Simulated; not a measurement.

```
Co Ca O
1.0
     2.32762   -2.31661    0.00000
     2.32762    2.31661    0.00000
    -1.51461    0.00000   10.98152
Co Ca O
1 2 3
Cartesian
  0.0000 0.0000 0.0000
  2.3150 0.0000 2.2173
  0.8256 0.0000 8.7642
  2.3276 0.0000 0.0000
  -0.0113 0.0000 2.1575
  3.1519 0.0000 8.8240
```

Alike in all runs: program unnamed; functional PBE; potentials or basis built-in PAW; cutoff 420 eV (not typed: the program's choice for these potentials); k mesh 8 × 8 × 3; occupations fermi-dirac, width 0.05 eV.

Starts and where they ended:

```csv
start,free energy over the lowest (meV/atom),net moment (μB),site or absolute moments (μB),gap
"collinear spin, random start of up to 0.9 μB",0.0,3.00,"Co +2.49; Ca -0.00; O +0.21, +0.07",0.33 eV
"collinear spin, ferromagnetic start of up to 2 μB",0.0,3.00,"Co +2.49; Ca -0.00; O +0.21, +0.07",0.33 eV
no spin polarisation,104.4,-,-,none (metal or under the smearing width)
```

Allowing spin polarisation gains 104 meV/atom. A still lower state may exist.

Caveats: odd divisions of the mesh miss points on the zone boundary, where band edges often lie, so the gap on the mesh can be too wide (some runs); an odd number of electrons without spin polarisation forces a metal (some runs); a magnetic or distorted state may lie lower (some runs); semilocal functionals often make such compounds metallic where correlation or magnetic order opens a gap, which also shifts bond lengths (some runs).

Run times: 3 timed runs behind this (PBE single point; inputs of 6 atoms) took 8.2 s to 5.5 min of wall time each, on 2 threads of Arm Neoverse V1. Launch command: `dft run input.yaml --threads 2 --pin off --max-ram 5632MiB --backend cpu --events-out ev --progress --plain --runs-dir out`. The hosts were shared, so the times are rough. The program was a development build.
